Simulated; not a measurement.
# Zr3BiAs2: one candidate of a structure search, part 2 of 4

Aim: relax a trial structure of Zr3BiAs2 and see where it ends.

DFT PBE, scalar-relativistic, plane waves, PAW. Earlier steps stand in the parts before.

**4. Full relaxation**

input.yaml reads:

```yaml
crystal:
  lattice:
    - [5.86683842, 0.0, 0.0]
    - [-2.93341921, 5.08083112, 0.0]
    - [0.0, 0.0, 4.50643972]
  atoms:
    - { symbol: Zr, position: [0.5, 0.0, 0.5] }
    - { symbol: Zr, position: [0.5, 0.5, 0.5] }
    - { symbol: Zr, position: [0.0, 0.5, 0.5] }
    - { symbol: Bi, position: [0.0, 0.0, 0.0] }
    - { symbol: As, position: [0.66666667, 0.33333333, 0.0] }
    - { symbol: As, position: [0.33333333, 0.66666667, 0.0] }
basis:
  ecutwfc: 420
kpoints:
  mp_grid: { grid: [6, 6, 8] }
hamiltonian:
  xc: pbe
scf:
  occupations: { method: gaussian, width: 0.1 }
output:
  forces: true
  stress: true
  eigenvalues: true
relax:
  adjacent_minimum: "off"
  f_tol: 0.01
  max_steps: 80
  cell: { stress_tol: 0.05 }
```

Command:

```bash
$ dft run input.yaml --threads 1 --pin off --max-ram 2048MiB --backend cpu --events-out ev --progress --plain --runs-dir out
```

Standard output:

```text
Warning: RAYON_NUM_THREADS=1 ignored (pool sized by the plan → 1); use --threads N
Engine: dft, x86_64-unknown-linux-gnu
Pseudopotentials: kind: paw
Pseudopotential: Zr, paw, valence charge 12, recommended cutoff 420 eV (normal), Zr.paw
Pseudopotential: Bi, paw, valence charge 15, recommended cutoff 420 eV (normal), Bi.paw
Pseudopotential: As, paw, valence charge 15, recommended cutoff 420 eV (normal), As.paw
Functional definition: PBE
  parameter kappa = 0.804
  parameter beta = 0.06672455060314922
  exchange = pbe_x(kappa = kappa, mu = beta*pi^2/3)
  correlation = pbe_c(beta = beta)
Crystal: 6 atoms, lattice volume = 134.330 Å³
Basis set: ecut = 420 eV, 2595 PW (Γ), exchange–correlation on 80×80×64 points (8 copies of the dense FFT grid, shifted against one another)
Bands: 49, of which v1, the nominal top of the filled ones, is band 41 counted from 1 (40 counted from 0)
Symmetry: 24 space group operations
Space group: P6/mmm (ITA 191), of the structure as read, at distance tolerance 5.1e-5 Å
k-points: 35 of 288
Non-local potential: Zr, projectors of the file, l = 0: 3, l = 1: 2, l = 2: 2, l = 3: 2
Non-local potential: Bi, projectors of the file, l = 0: 2, l = 1: 2, l = 2: 2, l = 3: 2
Non-local potential: As, projectors of the file, l = 0: 2, l = 1: 2, l = 2: 3, l = 3: 1
PAW form: soft (Blöchl's): semilocal exchange-correlation on the pseudo side does not see the compensation charge
PAW one-centre angular grid: Zr, 590 points (default); XC on 64 Gauss nodes
PAW one-centre angular grid: Bi, 590 points (default); XC on 64 Gauss nodes
PAW one-centre angular grid: As, 590 points (default); XC on 64 Gauss nodes
Initial density: superposition of atomic densities (neutral atoms: chi_scale 0, normalization atom), corrected by the library's trained network
Initial wavefunctions: pseudopotential atomic-orbital guess
Functional: x = pbe(κ = 0.804, μ = 0.2195149727645171), c = pbe(β = 0.06672455060314922)
SCF iter   1: F=—  HF=-34662.180895 eV  |F-HF|=—  |Δ(HF+E_count)|=         —  Δρ=3.36e-3  dr2=2.37e-2  ethr=1.77e-3  ⟨swp⟩=5.9  Hψ=6332  notcnv=0
preconditioner: auto → Kerker (q_TF=auto, 2.508 Å⁻¹)  [metal: Δε(μ)=0.015 eV  Ē_g=6.183 eV  σ=0.100 eV  W_gap=0.09  n_scr=32 (ndim 8)  ℏωp=16.6 eV  f_vac=0.000  D(μ)=4.31/eV (n_scr^D=26)]
SCF iter   2: F=—  HF=-34662.177946 eV  |F-HF|=—  |Δ(HF+E_count)|=   2.95e-3  Δρ=2.09e-3  dr2=9.81e-3  ethr=2.93e-5  ⟨swp⟩=1.1  Hψ=1998  notcnv=0  defer=2
SCF iter   3: F=—  HF=-34662.176200 eV  |F-HF|=—  |Δ(HF+E_count)|=   1.75e-3  Δρ=4.54e-4  dr2=4.96e-4  ethr=1.21e-5  ⟨swp⟩=2.0  Hψ=2937  notcnv=0  defer=2
SCF iter   4: F=—  HF=-34662.175719 eV  |F-HF|=—  |Δ(HF+E_count)|=   4.82e-4  Δρ=3.05e-4  dr2=1.32e-4  ethr=6.12e-7  ⟨swp⟩=2.0  Hψ=2896  notcnv=0  defer=2
SCF iter   5: F=—  HF=-34662.175707 eV  |F-HF|=—  |Δ(HF+E_count)|=   1.16e-5  Δρ=8.63e-5  dr2=1.51e-5  ethr=1.62e-7  ⟨swp⟩=2.0  Hψ=2904  notcnv=0  defer=2
SCF iter   6: F=—  HF=-34662.175690 eV  |F-HF|=—  |Δ(HF+E_count)|=   1.75e-5  Δρ=3.38e-5  dr2=2.70e-6  ethr=1.87e-8  ⟨swp⟩=2.0  Hψ=2918  notcnv=0  defer=2
SCF iter   7: F=—  HF=-34662.175689 eV  |F-HF|=—  |Δ(HF+E_count)|=   5.35e-7  Δρ=8.30e-6  dr2=1.55e-7  ethr=3.34e-9  ⟨swp⟩=2.1  Hψ=2778  notcnv=0  defer=2
SCF iter   8: F=-34662.175689 eV  HF=-34662.175689 eV  |F-HF|=5.47e-9  |Δ(HF+E_count)|=   9.07e-9  Δρ=2.98e-6  dr2=1.28e-8  ethr=1.23e-10  ⟨swp⟩=8.5  Hψ=6843  notcnv=0
SCF 1 converged in 8 iterations: F = -34662.175689 eV  dr2 = 1.28e-8
relax step   1: F+E_penalty+E_count = -34662.17568905 eV  Δ(F+E_penalty+E_count) = +0.000e0 eV  max|allowed force component| = 2.506e-18 eV/Å  Δτ_max = 0.0000 Å  P = +1.794 GPa  Ω = 134.330 Å³  (8 SCF iters, dr2 threshold 1.00e-7 eV, accepted)
Crystal: 6 atoms, lattice volume = 138.352 Å³
Basis set: ecut = 420 eV, 2733 PW (Γ), exchange–correlation on 80×80×64 points (8 copies of the dense FFT grid, shifted against one another)
Initial density: handed on by an earlier stage of this run
Initial wavefunctions: those handed on with the density
iter 1 solved again at ethr=9.64e-4 eV; its pass at ethr=3.10e-3 eV (dr2=7.81e-1 eV) is discarded
SCF iter   1: F=—  HF=-34662.869811 eV  |F-HF|=—  |Δ(HF+E_count)|=         —  Δρ=1.35e-2  dr2=7.87e-1  ethr=9.64e-4  ⟨swp⟩=1.0  Hψ=9526  notcnv=0
preconditioner: auto → Kerker (q_TF=auto, 2.495 Å⁻¹)  [metal: Δε(μ)=0.019 eV  Ē_g=6.181 eV  σ=0.100 eV  W_gap=0.11  n_scr=32 (ndim 8)  ℏωp=16.4 eV  f_vac=0.000  D(μ)=5.04/eV (n_scr^D=44)]
SCF iter   2: F=—  HF=-34662.753465 eV  |F-HF|=—  |Δ(HF+E_count)|=   1.16e-1  Δρ=6.11e-3  dr2=1.44e-1  ethr=9.64e-4  ⟨swp⟩=2.2  Hψ=2135  notcnv=0
SCF iter   3: F=—  HF=-34662.727678 eV  |F-HF|=—  |Δ(HF+E_count)|=   2.58e-2  Δρ=1.57e-3  dr2=5.17e-3  ethr=1.78e-4  ⟨swp⟩=2.5  Hψ=2725  notcnv=0  defer=3
SCF iter   4: F=—  HF=-34662.725837 eV  |F-HF|=—  |Δ(HF+E_count)|=   1.84e-3  Δρ=7.17e-4  dr2=9.91e-4  ethr=6.39e-6  ⟨swp⟩=2.0  Hψ=3051  notcnv=0  defer=4
SCF iter   5: F=—  HF=-34662.725438 eV  |F-HF|=—  |Δ(HF+E_count)|=   3.98e-4  Δρ=2.39e-4  dr2=8.79e-5  ethr=1.22e-6  ⟨swp⟩=2.0  Hψ=3016  notcnv=0  defer=4
SCF iter   6: F=—  HF=-34662.725469 eV  |F-HF|=—  |Δ(HF+E_count)|=   3.10e-5  Δρ=6.54e-5  dr2=7.82e-6  ethr=1.09e-7  ⟨swp⟩=2.0  Hψ=3019  notcnv=0  defer=4
SCF iter   7: F=—  HF=-34662.725468 eV  |F-HF|=—  |Δ(HF+E_count)|=   7.84e-7  Δρ=1.72e-5  dr2=7.11e-7  ethr=9.65e-9  ⟨swp⟩=2.0  Hψ=2962  notcnv=0  defer=4
SCF iter   8: F=-34662.725468 eV  HF=-34662.725468 eV  |F-HF|=4.74e-8  |Δ(HF+E_count)|=   2.77e-8  Δρ=4.79e-6  dr2=6.75e-8  ethr=7.41e-10  ⟨swp⟩=8.9  Hψ=7573  notcnv=0
SCF 2 converged in 8 iterations: F = -34662.725468 eV  dr2 = 6.75e-8
relax step   2: F+E_penalty+E_count = -34662.72546827 eV  Δ(F+E_penalty+E_count) = -5.498e-1 eV  max|allowed force component| = 1.156e-18 eV/Å  Δτ_max = 0.0000 Å  P = +0.454 GPa  Ω = 138.352 Å³  energy of the carried Pulay correction = -7.275e-4 eV  (8 SCF iters, dr2 threshold 6.00e-7 eV, accepted)
Crystal: 6 atoms, lattice volume = 137.440 Å³
Basis set: ecut = 420 eV, 2701 PW (Γ), exchange–correlation on 80×80×64 points (8 copies of the dense FFT grid, shifted against one another)
iter 1 solved again at ethr=3.05e-4 eV; its pass at ethr=3.10e-3 eV (dr2=2.47e-1 eV) is discarded
SCF iter   1: F=—  HF=-34663.110628 eV  |F-HF|=—  |Δ(HF+E_count)|=         —  Δρ=8.88e-3  dr2=2.47e-1  ethr=3.05e-4  ⟨swp⟩=1.2  Hψ=9994  notcnv=0
preconditioner: auto → Kerker (q_TF=auto, 2.498 Å⁻¹)  [metal: Δε(μ)=0.021 eV  Ē_g=6.182 eV  σ=0.100 eV  W_gap=0.11  n_scr=32 (ndim 8)  ℏωp=16.5 eV  f_vac=0.000  D(μ)=7.47/eV (n_scr^D=70)]
SCF iter   2: F=—  HF=-34663.074532 eV  |F-HF|=—  |Δ(HF+E_count)|=   3.61e-2  Δρ=4.14e-3  dr2=4.16e-2  ethr=3.05e-4  ⟨swp⟩=1.9  Hψ=1878  notcnv=0
SCF iter   3: F=—  HF=-34663.068013 eV  |F-HF|=—  |Δ(HF+E_count)|=   6.52e-3  Δρ=1.17e-3  dr2=2.66e-3  ethr=5.14e-5  ⟨swp⟩=2.0  Hψ=3015  notcnv=0
SCF iter   4: F=—  HF=-34663.067151 eV  |F-HF|=—  |Δ(HF+E_count)|=   8.62e-4  Δρ=5.41e-4  dr2=5.11e-4  ethr=3.29e-6  ⟨swp⟩=2.0  Hψ=3035  notcnv=0
SCF iter   5: F=—  HF=-34663.067056 eV  |F-HF|=—  |Δ(HF+E_count)|=   9.50e-5  Δρ=1.30e-4  dr2=3.39e-5  ethr=6.31e-7  ⟨swp⟩=2.0  Hψ=2560  notcnv=0
SCF iter   6: F=—  HF=-34663.067051 eV  |F-HF|=—  |Δ(HF+E_count)|=   4.83e-6  Δρ=3.89e-5  dr2=4.14e-6  ethr=4.18e-8  ⟨swp⟩=2.2  Hψ=3038  notcnv=0
SCF iter   7: F=-34663.067051 eV  HF=-34663.067051 eV  |F-HF|=1.63e-7  |Δ(HF+E_count)|=   4.79e-7  Δρ=1.09e-5  dr2=3.43e-7  ethr=7.41e-10  ⟨swp⟩=7.6  Hψ=8967  notcnv=0
SCF 3 converged in 7 iterations: F = -34663.067051 eV  dr2 = 3.43e-7
relax step   3: F+E_penalty+E_count = -34663.06705063 eV  Δ(F+E_penalty+E_count) = -3.416e-1 eV  max|allowed force component| = 2.313e-18 eV/Å  Δτ_max = 0.0000 Å  P = +2.576 GPa  Ω = 137.440 Å³  energy of the carried Pulay correction = -5.905e-4 eV  (7 SCF iters, dr2 threshold 6.00e-7 eV, accepted)
[... from here on, the SCF cycles and remarks between the steps are left out ...]
relax step   4: F+E_penalty+E_count = -34663.39703208 eV  Δ(F+E_penalty+E_count) = -3.300e-1 eV  max|allowed force component| = 1.031e-17 eV/Å  Δτ_max = 0.0000 Å  P = +0.005 GPa  Ω = 143.561 Å³  energy of the carried Pulay correction = -1.652e-3 eV  (7 SCF iters, dr2 threshold 6.00e-7 eV, accepted)
relax step   5: F+E_penalty+E_count = -34663.41887851 eV  Δ(F+E_penalty+E_count) = -2.185e-2 eV  max|allowed force component| = 4.626e-18 eV/Å  Δτ_max = 0.0000 Å  P = +1.767 GPa  Ω = 143.483 Å³  energy of the carried Pulay correction = -1.662e-3 eV  (7 SCF iters, dr2 threshold 6.00e-7 eV, accepted)
relax step   6: F+E_penalty+E_count = -34663.46444884 eV  Δ(F+E_penalty+E_count) = -4.557e-2 eV  max|allowed force component| = 9.155e-18 eV/Å  Δτ_max = 0.0000 Å  P = -0.112 GPa  Ω = 145.407 Å³  energy of the carried Pulay correction = -1.971e-3 eV  (7 SCF iters, dr2 threshold 6.00e-7 eV, accepted)
relax step   7: F+E_penalty+E_count = -34663.46585921 eV  Δ(F+E_penalty+E_count) = -1.410e-3 eV  max|allowed force component| = 5.686e-18 eV/Å  Δτ_max = 0.0000 Å  P = +0.111 GPa  Ω = 144.709 Å³  energy of the carried Pulay correction = -1.854e-3 eV  (6 SCF iters, dr2 threshold 3.32e-7 eV, accepted)
relax step   8: F+E_penalty+E_count = -34663.46642813 eV  Δ(F+E_penalty+E_count) = -5.689e-4 eV  max|allowed force component| = 3.373e-18 eV/Å  Δτ_max = 0.0000 Å  P = +0.006 GPa  Ω = 144.994 Å³  energy of the carried Pulay correction = -1.902e-3 eV  (5 SCF iters, dr2 threshold 1.44e-7 eV, accepted)
relax step   9: F+E_penalty+E_count = -34663.48610986 eV  Δ(F+E_penalty+E_count) = -1.968e-2 eV  max|allowed force component| = 5.108e-18 eV/Å  Δτ_max = 0.0000 Å  P = +0.234 GPa  Ω = 144.994 Å³  stress off target by 3.53e-1 GPa  SCF on the basis re-selected at this cell (its energy is not comparable with the rows above)  (7 SCF iters)
relax step  10: F+E_penalty+E_count = -34663.48695158 eV  Δ(F+E_penalty+E_count) = -8.417e-4 eV  max|allowed force component| = 3.951e-18 eV/Å  Δτ_max = 0.0000 Å  P = +0.031 GPa  Ω = 145.464 Å³  energy of the carried Pulay correction = -7.254e-5 eV  (5 SCF iters, dr2 threshold 3.11e-7 eV, accepted)
iter 1 solved again at ethr=3.37e-8 eV; its pass at ethr=3.10e-3 eV (dr2=2.73e-5 eV) is discarded
SCF iter   1: F=—  HF=-34663.487013 eV  |F-HF|=—  |Δ(HF+E_count)|=         —  Δρ=2.38e-5  dr2=2.47e-7  ethr=3.37e-8  ⟨swp⟩=3.4  Hψ=11530  notcnv=0
preconditioner: auto → Kerker (q_TF=auto, 2.475 Å⁻¹)  [metal: Δε(μ)=0.047 eV  Ē_g=5.944 eV  σ=0.100 eV  W_gap=0.25  n_scr=32 (ndim 8)  ℏωp=16.0 eV  f_vac=0.000  D(μ)=5.26/eV (n_scr^D=44)]
SCF iter   2: F=—  HF=-34663.487017 eV  |F-HF|=—  |Δ(HF+E_count)|=   3.84e-6  Δρ=1.30e-5  dr2=1.10e-7  ethr=3.05e-10  ⟨swp⟩=2.5  Hψ=3157  notcnv=0
SCF iter   3: F=—  HF=-34663.487018 eV  |F-HF|=—  |Δ(HF+E_count)|=   9.36e-7  Δρ=2.63e-6  dr2=1.71e-8  ethr=1.36e-10  ⟨swp⟩=2.6  Hψ=2799  notcnv=0
SCF iter   4: F=—  HF=-34663.487018 eV  |F-HF|=—  |Δ(HF+E_count)|=   2.04e-8  Δρ=1.58e-6  dr2=1.42e-9  ethr=2.11e-11  ⟨swp⟩=2.0  Hψ=3023  notcnv=0
SCF iter   5: F=-34663.487018 eV  HF=-34663.487018 eV  |F-HF|=1.46e-11  |Δ(HF+E_count)|=   1.72e-8  Δρ=1.50e-7  dr2=5.85e-11  ethr=1.00e-12  ⟨swp⟩=3.2  Hψ=7806  notcnv=0
SCF 11 converged in 5 iterations: F = -34663.487018 eV  dr2 = 5.85e-11
relax step  11: F+E_penalty+E_count = -34663.48701808 eV  Δ(F+E_penalty+E_count) = -6.650e-5 eV  max|allowed force component| = 5.686e-18 eV/Å  Δτ_max = 0.0000 Å  P = +0.030 GPa  Ω = 145.464 Å³  stress off target by 4.07e-2 GPa  SCF on the basis re-selected at this cell (its energy is not comparable with the rows above)  (5 SCF iters)
basis re-selected at this cell: Δ(F+E_penalty+E_count) = -6.650e-5 eV, ΔP = -0.001 GPa vs the last step (what re-selecting the basis moved, of the pressure what is left beyond the Pulay correction that the steps carried, after the strain that the cell walked since its last selection, with what the two solves' SCF thresholds leave and, on support functions, any second-order correction that the steps lacked; it is no measure of the basis error at this ecutwfc). This SCF's stress stands 4.07e-2 GPa from its target on what of the cell is left free (relax.cell.stress_tol is 5.00e-2 GPa) and its largest allowed force component is 5.69e-18 eV/Å (relax.f_tol is 1.00e-2 eV/Å): within both
SCF converged after 5 iterations
Free energy (F): -34663.487018 eV
Harris-Foulkes:  -34663.487018 eV  (|F-HF|=1.46e-11)
Internal energy: -34663.460743 eV  (E = F + TS)
E sigma→0 (E₀):  -34663.473880 eV
Entropy (-TS):   -0.026275 eV (-4.379 meV/atom)
Fermi energy:    12.335397 eV
--- Per-component energies (eV) ---
  E_band       = -839.199153
  E_kinetic    = 1509.958044
  E_local      = -7376.839348  (includes V_loc(G=0)·N_el)
  E_nonlocal   = -541.059819
  E_hartree    = 3255.446113
  E_xc         = -796.306946
  E_vxc        = -877.868844  (∫ρ·V_xc dr)
  E_paw        = -23196.425932  (= ΣΔE_a)
  E_vpaw       = -64.281544  (= ΣTr[D̂ρ^β])
  E_aug_tail   = -0.000343  (compensation charges beyond the density's cutoff)
  E_ewald      = -7518.232512
  E_smearing   = -0.026275  (= −TS)
  E_closure    = 0.000000  (closes the sum)
  Σ components = -34663.487018   (vs F -34663.487018, Δ=0.00e0)
--- Forces (eV/Å), atoms counted from 1 ---
  atom   1  Zr    -0.00000000     0.00000000     0.00000000
  atom   2  Zr     0.00000000     0.00000000     0.00000000
  atom   3  Zr     0.00000000     0.00000000     0.00000000
  atom   4  Bi     0.00000000     0.00000000     0.00000000
  atom   5  As     0.00000000    -0.00000000     0.00000000
  atom   6  As     0.00000000     0.00000000     0.00000000
  max |Σ_I F_I| component: 2.31e-18 eV/Å
--- Stress (GPa, compression-positive) ---
        0.040728       0.000000       0.000000
        0.000000       0.040728       0.000000
        0.000000       0.000000       0.009585
  P = ⅓ Tr σ = 0.0303 GPa (0.303 kbar)
--- Band table (eV; the first three rows and the last of 35) ---
  k-point 0: bands = ["-36.9419", "-36.8964", "-36.8964", "-23.0317", "-23.0317", "-23.0280", "-23.0280", "-23.0175", "-23.0175", "-23.0171", "-23.0171", "-23.0125", "-23.0113", "-15.2655", "-15.0954", "-15.0954", "-15.0120", "-14.9301", "-14.9301", "-14.8780", "-14.7324", "-14.7324", "-10.2311", "-10.1867", "-10.1867", "-10.1820", "-10.1820", "0.0823", "1.8852", "1.8996", "7.4359", "7.4359", "8.3157", "9.1288", "9.1288", "10.1317", "11.3375", "11.3375", "11.3740", "12.1797", "12.8416", "12.8416", "12.9129", "12.9129", "14.1186", "14.1186", "14.5054", "14.5054", "14.6783"]
  k-point 1: bands = ["-36.9408", "-36.8955", "-36.8955", "-23.0311", "-23.0311", "-23.0287", "-23.0287", "-23.0173", "-23.0173", "-23.0173", "-23.0173", "-23.0117", "-23.0107", "-15.2594", "-15.0927", "-15.0927", "-15.0363", "-14.9493", "-14.9493", "-14.8768", "-14.7296", "-14.7296", "-10.2214", "-10.1864", "-10.1864", "-10.1849", "-10.1849", "0.2440", "1.7682", "1.9941", "7.6691", "7.6691", "8.4936", "8.9834", "8.9834", "9.2864", "11.4099", "11.4099", "11.5938", "11.9733", "12.2106", "12.2106", "13.5226", "13.5226", "14.1693", "14.1693", "14.4218", "14.6801", "14.8820"]
  k-point 2: bands = ["-36.9381", "-36.8933", "-36.8933", "-23.0304", "-23.0304", "-23.0294", "-23.0294", "-23.0179", "-23.0179", "-23.0171", "-23.0171", "-23.0097", "-23.0095", "-15.2446", "-15.0941", "-15.0861", "-15.0861", "-14.9953", "-14.9953", "-14.8739", "-14.7227", "-14.7227", "-10.1980", "-10.1916", "-10.1916", "-10.1855", "-10.1855", "0.6795", "1.4750", "2.2891", "7.8851", "8.3189", "8.3189", "8.6373", "8.6373", "8.9027", "10.4394", "11.5373", "11.5373", "11.8721", "11.8721", "12.7727", "13.7612", "13.7612", "14.2490", "14.2851", "14.2851", "14.3470", "15.9290"]
  k-point 34: bands = ["-36.9124", "-36.9124", "-36.8903", "-23.0324", "-23.0296", "-23.0296", "-23.0267", "-23.0196", "-23.0180", "-23.0180", "-23.0163", "-23.0073", "-23.0073", "-15.1174", "-15.1174", "-15.0597", "-15.0369", "-15.0342", "-15.0342", "-14.9132", "-14.9132", "-14.7556", "-10.2020", "-10.2020", "-10.1846", "-10.1846", "-10.1649", "1.3993", "1.3993", "2.4306", "7.5425", "7.5425", "8.7853", "8.7853", "9.2395", "9.2904", "9.4378", "11.8935", "11.9987", "11.9987", "12.4884", "12.4884", "13.3068", "13.5173", "13.5173", "13.6176", "13.6176", "14.6630", "14.8916"]
--- Relaxed structure (9 steps of the walk, 9 accepted, 2 SCFs on fresh bases) ---
  F+E_penalty+E_count = -34663.48701808 eV   max|allowed force component| = 5.686e-18 eV/Å   (the final SCF, on the basis selected at the relaxed cell)
  cell:  # Å, volume = 145.4641 Å³
    - [6.674687682599051, -9.652323144187659e-34, 0.0]
    - [-3.3373438412995253, 5.780449095457861, 0.0]
    - [0.0, 0.0, 3.7701895994394627]
  atoms:
    - { symbol: Zr, position: [0.5, -1.240262439383938e-35, 0.5] }
    - { symbol: Zr, position: [0.5, 0.5, 0.5] }
    - { symbol: Zr, position: [0.0, 0.5, 0.5] }
    - { symbol: Bi, position: [-6.940518238372388e-35, -2.8274600640006513e-36, 0.0] }
    - { symbol: As, position: [0.6666666666666667, 0.33333333333333337, 0.0] }
    - { symbol: As, position: [0.33333333333333337, 0.6666666666666667, 0.0] }
```

Run time: 3.4 min. Hardware: 1 thread of Intel Xeon Platinum 8259CL at 2.50GHz (Skylake/Cascade Lake), shared host; peak memory 0.61 GiB.

The steps of the relaxation:

| step | energy from step 1 (eV/cell) | largest force component (eV/Å) | pressure (GPa) | volume (Å³) |
| --- | --- | --- | --- | --- |
| 1 | 0.0000 | 0.0000 | 1.79 | 134.33 |
| 2 | -0.5498 | 0.0000 | 0.45 | 138.35 |
| 3 | -0.8914 | 0.0000 | 2.58 | 137.44 |
| 4 | -1.2213 | 0.0000 | 0.00 | 143.56 |
| 5 | -1.2432 | 0.0000 | 1.77 | 143.48 |
| 6 | -1.2888 | 0.0000 | -0.11 | 145.41 |
| 7 | -1.2902 | 0.0000 | 0.11 | 144.71 |
| 8 | -1.2907 | 0.0000 | 0.01 | 144.99 |
| 9 | -1.3104 | 0.0000 | 0.23 | 144.99 |
| 10 | -1.3113 | 0.0000 | 0.03 | 145.46 |
| 11 | -1.3113 | 0.0000 | 0.03 | 145.46 |

Step 1 is the start. Steps 9, 11 each repeat the geometry before them on a plane-wave basis chosen anew, so the energy can jump there without any move.

|  | before | after | change |
| --- | --- | --- | --- |
| a (Å) | 5.867 | 6.675 | +13.8 % |
| b (Å) | 5.867 | 6.675 | +13.8 % |
| c (Å) | 4.506 | 3.770 | -16.3 % |
| volume (Å³/atom) | 22.39 | 24.24 | +8.3 % |
| shortest distance (Å) | 2.819 | 2.696 | -4.4 % |
| space group (0.01 Å) | P6/mmm | P6/mmm | same |

The run keeps the 24 symmetry operations of the start, so it could not have lowered the symmetry.

(Continued in part 3 of 4.)
